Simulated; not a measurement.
**CH₆ClNSn: one molecule under many settings**

How do the results and run time of CH₆ClNSn respond when the settings are drawn wide?

The runs use an electronic-structure code, Gaussian basis; the settings change from run to run.

## (1) The relaxed structure

An earlier PBE0-D4 in a triple-zeta def2 set relaxation fixed the geometry. Sn takes a core potential in def2 sets; no spin-orbit term is included.

SMILES `[CH3][SnH]([NH2])[Cl]`, 10 atoms, charge 0, spin multiplicity 1.

Atoms are counted from 1 here; the program's logs count them from 0.

Bond lengths: C1–Sn2 2.124 Å, C1–H5 1.089 Å, C1–H6 1.090 Å, C1–H7 1.090 Å, Sn2–N3 2.006 Å, Sn2–Cl4 2.345 Å, Sn2–H8 1.705 Å, N3–H9 1.009 Å, N3–H10 1.009 Å. Angles: Sn2–C1–H5 109.4°, Sn2–C1–H6 108.8°, Sn2–C1–H7 110.4°, H5–C1–H6 109.0°, H5–C1–H7 109.6°, H6–C1–H7 109.6°, C1–Sn2–N3 110.8°, C1–Sn2–Cl4 105.2°, C1–Sn2–H8 118.4°, N3–Sn2–Cl4 106.3°, N3–Sn2–H8 110.6°, Cl4–Sn2–H8 104.5°, Sn2–N3–H9 116.6°, Sn2–N3–H10 117.1°, H9–N3–H10 109.9°.

## (2) r2SCAN50/def2-SVP

Set apart from the defaults: D3(BJ) dispersion, high accuracy.

File in.yaml:

```yaml
crystal:
  periodic: [false, false, false]
  atoms:
    - {symbol: C, position_ang: [-0.898965, 1.310841, 0.082739]}
    - {symbol: Sn, position_ang: [0.011866, -0.489428, -0.579990]}
    - {symbol: N, position_ang: [1.392085, -1.114053, 0.734483]}
    - {symbol: Cl, position_ang: [-1.698869, -2.092333, -0.549499]}
    - {symbol: H, position_ang: [-1.768857, 1.525878, -0.536867]}
    - {symbol: H, position_ang: [-1.221365, 1.182037, 1.116060]}
    - {symbol: H, position_ang: [-0.192625, 2.139135, 0.021121]}
    - {symbol: H, position_ang: [0.626983, -0.551357, -2.169159]}
    - {symbol: H, position_ang: [1.566691, -0.513497, 1.526081]}
    - {symbol: H, position_ang: [2.266056, -1.448322, 0.358034]}
basis:
  gaussian: {orbitals: def2-SVP}
hamiltonian: {xc: {name: r2SCAN50}, dispersion: d3bj}
accuracy: high
output: {forces: true}
```

On the command line:

```
$ dft run in.yaml --threads 4 --pin off --events-out ev --progress --plain --max-ram 10444MiB
```

The log of the run:

```text
Warning: the engine holds no damping parameters fitted to this dispersion correction and functional, so the run takes those fitted to r2scan50 beside the three-body term, which d3bj leaves out (hamiltonian.dispersion, under Limitations)
Functional definition: r2SCAN50
  name "r2SCAN50"
  cite "Bursch, Neugebauer, Ehlert & Grimme, J. Chem. Phys. 156, 134105 (2022) doi:10.1063/5.0086040"
  cite "Furness, Kaplan, Ning, Perdew & Sun, J. Phys. Chem. Lett. 11, 8208 (2020) doi:10.1021/acs.jpclett.0c02405"
  cite "Furness, Kaplan, Ning, Perdew & Sun, J. Phys. Chem. Lett. 11, 9248 (2020) doi:10.1021/acs.jpclett.0c03077"
  parent r2scan
  parameter a = 0.5
  parameter k0 = 0.174
  parameter k1 = 0.065
  parameter a1 = 4.9479
  exchange = (1 - a)*r2scan_x(k0 = k0, k1 = k1, a1 = a1) + a*exact_x
  correlation = r2scan_c
2439 factors; integrals over basis functions are off by at most 1.2e-8 eV
mean field evaluation 1: about -20965.8060 eV, gradient 5.1e1 eV
mean field evaluation 2: about -20965.5252 eV, gradient 5.1e1 eV
mean field evaluation 4: about -20971.5318 eV, gradient 1.8e0 eV
mean field evaluation 8: about -20971.8841 eV, gradient 1.2e-1 eV
mean field evaluation 16: about -20971.8842 eV, gradient 1.1e-4 eV
mean field -20971.88416720 eV, -770.7025278909 hartree, gradient 3.0e-8 eV, S^2 0.000000; 0 other end points of the search recorded, 0 dependent functions left out
the calculation of the forces begins
reference -20971.88416774 eV, -770.7025279108 hartree; 29, 29 occupied and 73, 73 virtual orbitals, 2439 factors
Total energy: -20971.96873154 eV, -770.7056355733 hartree
Atom 0 at    -0.898965     1.310841     0.082739 Å, force     0.079925    -0.102437    -0.070930 eV/Å
Atom 1 at     0.011866    -0.489428    -0.579990 Å, force     0.085812     0.022275    -0.020756 eV/Å
Atom 2 at     1.392085    -1.114053     0.734483 Å, force     0.117331     0.172608    -0.065751 eV/Å
Atom 3 at    -1.698869    -2.092333    -0.549499 Å, force    -0.071218    -0.050514    -0.005172 eV/Å
Atom 4 at    -1.768857     1.525878    -0.536867 Å, force     0.004606     0.013488     0.019918 eV/Å
Atom 5 at    -1.221365     1.182037     1.116060 Å, force     0.000878     0.008986    -0.012156 eV/Å
Atom 6 at    -0.192625     2.139135     0.021121 Å, force    -0.025951     0.001042     0.006176 eV/Å
Atom 7 at     0.626983    -0.551357    -2.169159 Å, force    -0.048594     0.042675     0.152305 eV/Å
Atom 8 at     1.566691    -0.513497     1.526081 Å, force    -0.020024    -0.119154    -0.092298 eV/Å
Atom 9 at     2.266056    -1.448322     0.358034 Å, force    -0.122764     0.011032     0.088665 eV/Å
Dipole moment:     0.518576     0.700129     0.024800 e Å
```

Wall time 9 s (4 threads of Arm Neoverse V1, shared host); peak memory 0.52 GiB.

Largest force 0.219 eV/Å, dipole 4.19 D.

## (3) B2PLYP/def2-mTZVP

Set apart from the defaults: multiplicity 3, atoms shaken by 0.03 Å.

File in.yaml:

```yaml
crystal:
  periodic: [false, false, false]
  atoms:
    - {symbol: C, position_ang: [-0.905009, 1.333636, 0.063689]}
    - {symbol: Sn, position_ang: [0.009086, -0.526301, -0.605083]}
    - {symbol: N, position_ang: [1.407876, -1.138330, 0.713920]}
    - {symbol: Cl, position_ang: [-1.756083, -2.049771, -0.564686]}
    - {symbol: H, position_ang: [-1.776266, 1.527952, -0.531906]}
    - {symbol: H, position_ang: [-1.258180, 1.142932, 1.079561]}
    - {symbol: H, position_ang: [-0.177029, 2.076376, 0.008404]}
    - {symbol: H, position_ang: [0.611344, -0.588759, -2.177281]}
    - {symbol: H, position_ang: [1.585350, -0.498084, 1.571514]}
    - {symbol: H, position_ang: [2.209975, -1.448368, 0.274821]}
basis:
  gaussian: {orbitals: def2-mTZVP}
magnetization: {spin_polarized: true, initial_magnetization: 2}
hamiltonian: {xc: {name: B2PLYP}}
output: {forces: true}
```

Launched as before.

The log of the run:

```text
Functional definition: B2PLYP
  name "B2PLYP"
  cite "Grimme, J. Chem. Phys. 124, 034108 (2006) doi:10.1063/1.2148954"
  cite "Becke, Phys. Rev. A 38, 3098 (1988) doi:10.1103/PhysRevA.38.3098"
  cite "Lee, Yang & Parr, Phys. Rev. B 37, 785 (1988) doi:10.1103/PhysRevB.37.785"
  parameter a = 0.53
  parameter c = 0.27
  exchange = (1 - a)*b88_x + a*exact_x
  correlation = (1 - c)*lyp_c + c*(mp2_os + mp2_ss)
1163 factors; integrals over basis functions are off by at most 1.1e-3 eV
mean field evaluation 1: about -20944.0909 eV, gradient 4.9e1 eV
mean field evaluation 2: about -20944.0893 eV, gradient 4.9e1 eV
mean field evaluation 4: about -20952.4325 eV, gradient 1.9e1 eV
mean field evaluation 8: about -20955.2876 eV, gradient 6.5e0 eV
mean field evaluation 16: about -20956.3044 eV, gradient 5.1e-1 eV
mean field evaluation 32: about -20946.9025 eV, gradient 3.8e1 eV
mean field -20956.30880170 eV, -770.1301437662 hartree, gradient 2.4e-6 eV, S^2 2.005664; 4 other end points of the search recorded, 0 dependent functions left out
11 core orbitals not correlated: weight in the atoms' cores, before any rotation towards them, 1.000 or more for the frozen orbitals, at most 0.000 for the correlated occupied ones
reference -20956.30900463 eV, -770.1301512236 hartree; 19, 17 occupied and 84, 86 virtual orbitals, 1163 factors
second order -19.21498686 eV of doubles, -0.00000000 eV of singles
the calculation of the forces begins
Total energy: -20961.49705108 eV, -770.3208084142 hartree
Atom 0 at    -0.905009     1.333636     0.063689 Å, force    -0.952548    -1.837022     0.366973 eV/Å
Atom 1 at     0.009086    -0.526301    -0.605083 Å, force    -2.694502     1.181678    -1.802239 eV/Å
Atom 2 at     1.407876    -1.138330     0.713920 Å, force    -0.319098     1.529750     3.709094 eV/Å
Atom 3 at    -1.756083    -2.049771    -0.564686 Å, force    -0.826550    -0.573071    -0.093555 eV/Å
Atom 4 at    -1.776266     1.527952    -0.531906 Å, force    -0.278172     0.300551    -0.495435 eV/Å
Atom 5 at    -1.258180     1.142932     1.079561 Å, force     0.318265     0.203332    -0.067122 eV/Å
Atom 6 at    -0.177029     2.076376     0.008404 Å, force     0.956352     1.443375     0.051195 eV/Å
Atom 7 at     0.611344    -0.588759    -2.177281 Å, force     0.069034     0.197190    -0.892191 eV/Å
Atom 8 at     1.585350    -0.498084     1.571514 Å, force     0.311627    -0.773703     0.231904 eV/Å
Atom 9 at     2.209975    -1.448368     0.274821 Å, force     3.415593    -1.672080    -1.008624 eV/Å
Dipole moment:     0.530900     0.418824     0.133916 e Å
```

It took 13 s on 4 threads of Arm Neoverse V1, shared host; peak memory 0.5 GiB.

Largest force 4.025 eV/Å, dipole 3.31 D, ⟨S²⟩ 2.006.

## (4) B2GP-PLYP/ANO-RCC-VTZP

Options: the search for lower states set to light.

File in.yaml:

```yaml
crystal:
  periodic: [false, false, false]
  atoms:
    - {symbol: C, position_ang: [-0.898965, 1.310841, 0.082739]}
    - {symbol: Sn, position_ang: [0.011866, -0.489428, -0.579990]}
    - {symbol: N, position_ang: [1.392085, -1.114053, 0.734483]}
    - {symbol: Cl, position_ang: [-1.698869, -2.092333, -0.549499]}
    - {symbol: H, position_ang: [-1.768857, 1.525878, -0.536867]}
    - {symbol: H, position_ang: [-1.221365, 1.182037, 1.116060]}
    - {symbol: H, position_ang: [-0.192625, 2.139135, 0.021121]}
    - {symbol: H, position_ang: [0.626983, -0.551357, -2.169159]}
    - {symbol: H, position_ang: [1.566691, -0.513497, 1.526081]}
    - {symbol: H, position_ang: [2.266056, -1.448322, 0.358034]}
basis:
  gaussian: {orbitals: ANO-RCC-VTZP}
hamiltonian: {xc: {name: B2GP-PLYP}}
scf: {lower_state_search: light}
output: {forces: true}
```

Launched as before.

The log of the run:

```text
Functional definition: B2GP-PLYP
  name "B2GP-PLYP"
  cite "Karton, Tarnopolsky, Lamère, Schatz & Martin, J. Phys. Chem. A 112, 12868 (2008) doi:10.1021/jp801805p"
  cite "Becke, Phys. Rev. A 38, 3098 (1988) doi:10.1103/PhysRevA.38.3098"
  cite "Lee, Yang & Parr, Phys. Rev. B 37, 785 (1988) doi:10.1103/PhysRevB.37.785"
  parameter a = 0.65
  parameter c = 0.36
  exchange = (1 - a)*b88_x + a*exact_x
  correlation = (1 - c)*lyp_c + c*(mp2_os + mp2_ss)
1583 factors; integrals over basis functions are off by at most 1.1e-3 eV
mean field evaluation 1: about -183213.4704 eV, gradient 5.8e1 eV
mean field evaluation 2: about -183213.5978 eV, gradient 5.8e1 eV
mean field evaluation 4: about -183220.2785 eV, gradient 6.1e0 eV
mean field evaluation 8: about -183220.3596 eV, gradient 4.5e-1 eV
mean field evaluation 16: about -183220.3606 eV, gradient 1.6e-4 eV
mean field -183220.36061299 eV, -6733.2240613065 hartree, gradient 5.6e-6 eV, S^2 0.000000; 0 other end points of the search recorded, 0 dependent functions left out
25 core orbitals not correlated: weight in the atoms' cores, before any rotation towards them, 1.000 or more for the frozen orbitals, at most 0.000 for the correlated occupied ones
reference -183220.36077413 eV, -6733.2240672282 hartree; 18, 18 occupied and 203, 203 virtual orbitals, 1583 factors
second order -34.79032887 eV of doubles, -0.00000000 eV of singles
the calculation of the forces begins
Total energy: -183232.88529252 eV, -6733.6843347898 hartree
Relativity: scalar
Atom 0 at    -0.898965     1.310841     0.082739 Å, force    -0.076412     0.141154     0.048787 eV/Å
Atom 1 at     0.011866    -0.489428    -0.579990 Å, force     0.075135     0.079892    -0.164185 eV/Å
Atom 2 at     1.392085    -1.114053     0.734483 Å, force     0.087930    -0.001557     0.044591 eV/Å
Atom 3 at    -1.698869    -2.092333    -0.549499 Å, force    -0.057165    -0.060694     0.004361 eV/Å
Atom 4 at    -1.768857     1.525878    -0.536867 Å, force     0.131418    -0.031277     0.091576 eV/Å
Atom 5 at    -1.221365     1.182037     1.116060 Å, force     0.049021     0.017090    -0.153683 eV/Å
Atom 6 at    -0.192625     2.139135     0.021121 Å, force    -0.106859    -0.124553     0.009815 eV/Å
Atom 7 at     0.626983    -0.551357    -2.169159 Å, force    -0.051646     0.002386     0.132702 eV/Å
Atom 8 at     1.566691    -0.513497     1.526081 Å, force     0.008703    -0.059479    -0.067970 eV/Å
Atom 9 at     2.266056    -1.448322     0.358034 Å, force    -0.060124     0.037038     0.054005 eV/Å
Dipole moment:     0.474867     0.673362     0.020511 e Å
```

Run time: 41 s. Hardware: 4 threads of Arm Neoverse V1, shared host; peak memory 1.2 GiB.

Largest force 0.197 eV/Å, dipole 3.96 D.

## (5) B2GP-PLYP/def2-SVPD

in.yaml, as its differences from that of step 4:

```diff
@@ -14,5 +14,3 @@
 basis:
-  gaussian: {orbitals: ANO-RCC-VTZP}
+  gaussian: {orbitals: def2-SVPD}
 hamiltonian: {xc: {name: B2GP-PLYP}}
-scf: {lower_state_search: light}
-output: {forces: true}
```

Launched as before.

The log of the run:

```text
Functional definition: B2GP-PLYP
  name "B2GP-PLYP"
  cite "Karton, Tarnopolsky, Lamère, Schatz & Martin, J. Phys. Chem. A 112, 12868 (2008) doi:10.1021/jp801805p"
  cite "Becke, Phys. Rev. A 38, 3098 (1988) doi:10.1103/PhysRevA.38.3098"
  cite "Lee, Yang & Parr, Phys. Rev. B 37, 785 (1988) doi:10.1103/PhysRevB.37.785"
  parameter a = 0.65
  parameter c = 0.36
  exchange = (1 - a)*b88_x + a*exact_x
  correlation = (1 - c)*lyp_c + c*(mp2_os + mp2_ss)
1541 factors; integrals over basis functions are off by at most 1.2e-3 eV
mean field evaluation 1: about -20944.3541 eV, gradient 4.8e1 eV
mean field evaluation 2: about -20944.4766 eV, gradient 4.8e1 eV
mean field evaluation 4: about -20949.6346 eV, gradient 4.5e0 eV
mean field evaluation 8: about -20949.6876 eV, gradient 2.5e-1 eV
mean field evaluation 16: about -20949.6878 eV, gradient 9.7e-5 eV
mean field -20949.68783105 eV, -769.8868275828 hartree, gradient 2.2e-6 eV, S^2 0.000000; 0 other end points of the search recorded, 0 dependent functions left out
11 core orbitals not correlated: weight in the atoms' cores, before any rotation towards them, 1.000 or more for the frozen orbitals, at most 0.000 for the correlated occupied ones
reference -20949.68796952 eV, -769.8868326713 hartree; 18, 18 occupied and 118, 118 virtual orbitals, 1541 factors
second order -19.30015841 eV of doubles, -0.00000000 eV of singles
Total energy: -20956.63602655 eV, -770.1421690575 hartree
```

Run time: 3.4 s. Hardware: 4 threads of Arm Neoverse V1, shared host; peak memory 0.4 GiB.

## (6) rPW86-PBE/def2-SVPD

Set apart from the defaults: D4 dispersion.

in.yaml, as its differences from that of step 5:

```diff
@@ -15,2 +15,3 @@
   gaussian: {orbitals: def2-SVPD}
-hamiltonian: {xc: {name: B2GP-PLYP}}
+hamiltonian: {xc: {name: rPW86-PBE}, dispersion: d4}
+output: {forces: true}
```

The command is unchanged.

The log of the run:

```text
Functional definition: rPW86-PBE
  name "rPW86-PBE"
  cite "Murray, Lee & Langreth, J. Chem. Theory Comput. 5, 2754 (2009) doi:10.1021/ct900365q"
  cite "Perdew, Burke & Ernzerhof, Phys. Rev. Lett. 77, 3865 (1996) doi:10.1103/PhysRevLett.77.3865"
  parent pbe
  exchange = rpw86_x
  correlation = pbe_c
1357 factors; their error is unknown
mean field evaluation 1: about -20979.6672 eV, gradient 8.7e1 eV
mean field evaluation 2: about -20911.3281 eV, gradient 1.6e2 eV
mean field evaluation 4: about -20995.7294 eV, gradient 1.7e1 eV
mean field evaluation 8: about -20996.4472 eV, gradient 1.4e-1 eV
mean field evaluation 16: about -20996.4036 eV, gradient 1.2e-3 eV
mean field -20996.40360561 eV, -771.6036006326 hartree, gradient 2.6e-5 eV, S^2 0.000000; 0 other end points of the search recorded, 0 dependent functions left out
the calculation of the forces begins
reference -20996.40373811 eV, -771.6036055018 hartree; 29, 29 occupied and 118, 118 virtual orbitals, 1357 factors
Total energy: -20996.65027452 eV, -771.6126655478 hartree
Atom 0 at    -0.898965     1.310841     0.082739 Å, force    -0.061508     0.148615     0.037814 eV/Å
Atom 1 at     0.011866    -0.489428    -0.579990 Å, force     0.109140     0.542589    -0.616085 eV/Å
Atom 2 at     1.392085    -1.114053     0.734483 Å, force     0.251745    -0.360597     0.422326 eV/Å
Atom 3 at    -1.698869    -2.092333    -0.549499 Å, force    -0.770373    -0.720064     0.008929 eV/Å
Atom 4 at    -1.768857     1.525878    -0.536867 Å, force    -0.351654     0.091595    -0.234508 eV/Å
Atom 5 at    -1.221365     1.182037     1.116060 Å, force    -0.135774    -0.043865     0.409110 eV/Å
Atom 6 at    -0.192625     2.139135     0.021121 Å, force     0.274366     0.332918    -0.015206 eV/Å
Atom 7 at     0.626983    -0.551357    -2.169159 Å, force     0.124236    -0.025826    -0.322310 eV/Å
Atom 8 at     1.566691    -0.513497     1.526081 Å, force     0.103308     0.256502     0.450756 eV/Å
Atom 9 at     2.266056    -1.448322     0.358034 Å, force     0.456514    -0.221866    -0.140825 eV/Å
Dipole moment:     0.471695     0.650883     0.043589 e Å
```

Wall time 4.4 s (4 threads of Arm Neoverse V1, shared host); peak memory 0.25 GiB.

Largest force 1.055 eV/Å, dipole 3.87 D.

## (7) wB97M-V/def2-TZVPP

This run has atoms shaken by 0.08 Å, relativity set to scalar.

File in.yaml:

```yaml
crystal:
  periodic: [false, false, false]
  atoms:
    - {symbol: C, position_ang: [-0.821126, 1.237825, -0.047138]}
    - {symbol: Sn, position_ang: [-0.002938, -0.426023, -0.680403]}
    - {symbol: N, position_ang: [1.289471, -1.110075, 0.708328]}
    - {symbol: Cl, position_ang: [-1.597398, -1.996505, -0.661010]}
    - {symbol: H, position_ang: [-1.820089, 1.544243, -0.587933]}
    - {symbol: H, position_ang: [-1.268866, 1.156785, 1.312520]}
    - {symbol: H, position_ang: [-0.218011, 2.041420, 0.093435]}
    - {symbol: H, position_ang: [0.437636, -0.693557, -2.075087]}
    - {symbol: H, position_ang: [1.483948, -0.488828, 1.523141]}
    - {symbol: H, position_ang: [2.181894, -1.291293, 0.344913]}
basis:
  gaussian: {orbitals: def2-TZVPP}
hamiltonian: {xc: {name: wB97M-V}, pseudopotentials: {relativity: scalar}}
output: {forces: true}
```

Launched as before.

The log of the run:

```text
Functional definition: wB97M-V
  name "wB97M-V"
  cite "Mardirossian & Head-Gordon, J. Chem. Phys. 144, 214110 (2016) doi:10.1063/1.4952647"
  cite "Becke, J. Chem. Phys. 107, 8554 (1997) doi:10.1063/1.475007"
  cite "Vydrov & Van Voorhis, J. Chem. Phys. 133, 244103 (2010) doi:10.1063/1.3521275"
  # Of w^i u^j: cxij and so on, Table III.
  parameter omega = 0.3/bohr
  parameter cx = 0.15
  parameter cx01 = 1.007
  parameter cx10 = 0.259
  parameter css00 = 0.443
  parameter css04 = -1.437
  parameter css10 = -4.535
  parameter css20 = -3.390
  parameter css43 = 4.278
  parameter cos00 = 1.000
  parameter cos10 = 1.358
  parameter cos20 = 2.924
  parameter cos21 = -8.812
  parameter cos60 = -1.390
  parameter cos61 = 9.142
  parameter b = 6.0
  parameter c = 0.01
  gx(w, u) = 1 - cx + cx01*u + cx10*w
  gss(w, u) = css00 + css04*u^4 + css10*w + css20*w^2 + css43*w^4*u^3
  gos(w, u) = cos00 + cos10*w + (cos20 + cos21*u)*w^2 + (cos60 + cos61*u)*w^6
  exchange = spin_sum(e_x_unif_sr(omega)*gx(b97_w, b97_u_x)) + cx*exact_x_sr(omega) + exact_x_lr(omega)
  correlation = spin_sum(e_c_pw_mod_same_spin*gss(b97_w, b97_u_same))
      + integral(e_c_pw_mod_opposite_spin*gos(b97_w_opposite, b97_u_opposite)) + vv10(b, c)
1431 factors; their error is unknown
320 factors; integrals over basis functions are off by at most 1.4e-5 eV
mean field evaluation 1: about -21004.1896 eV, gradient 6.1e1 eV
mean field evaluation 2: about -21004.1297 eV, gradient 6.0e1 eV
mean field evaluation 4: about -21011.5501 eV, gradient 2.5e0 eV
mean field evaluation 8: about -21011.5684 eV, gradient 3.8e-2 eV
mean field evaluation 16: about -21011.6174 eV, gradient 1.0e-4 eV
mean field -21011.61742061 eV, -772.1626980214 hartree, gradient 2.8e-5 eV, S^2 0.000000; 0 other end points of the search recorded, 0 dependent functions left out
the calculation of the forces begins
reference -21011.61747771 eV, -772.1627001198 hartree; 29, 29 occupied and 209, 209 virtual orbitals, 1431 factors
Total energy: -21011.61747771 eV, -772.1627001198 hartree
Relativity: scalar
Atom 0 at    -0.821126     1.237825    -0.047138 Å, force    -6.514317     1.113930     4.199664 eV/Å
Atom 1 at    -0.002938    -0.426023    -0.680403 Å, force     0.769519    -1.018216     3.508489 eV/Å
Atom 2 at     1.289471    -1.110075     0.708328 Å, force    -0.480629     1.228995     1.538790 eV/Å
Atom 3 at    -1.597398    -1.996505    -0.661010 Å, force    -1.633670    -1.367131     0.164941 eV/Å
Atom 4 at    -1.820089     1.544243    -0.587933 Å, force     2.126980    -0.545251     0.994825 eV/Å
Atom 5 at    -1.268866     1.156785     1.312520 Å, force     1.347119    -0.245901    -4.287696 eV/Å
Atom 6 at    -0.218011     2.041420     0.093435 Å, force     1.821184     2.481197    -0.115491 eV/Å
Atom 7 at     0.437636    -0.693557    -2.075087 Å, force     1.763333    -0.438385    -4.395333 eV/Å
Atom 8 at     1.483948    -0.488828     1.523141 Å, force    -0.587119    -0.639799    -0.933305 eV/Å
Atom 9 at     2.181894    -1.291293     0.344913 Å, force     1.387600    -0.569439    -0.674885 eV/Å
Dipole moment:     0.460036     0.760323    -0.075410 e Å
```

Run time: 12 s. Hardware: 4 threads of Arm Neoverse V1, shared host; peak memory 0.88 GiB.

Largest force 7.830 eV/Å, dipole 4.28 D.

[end of part 1 of 2]
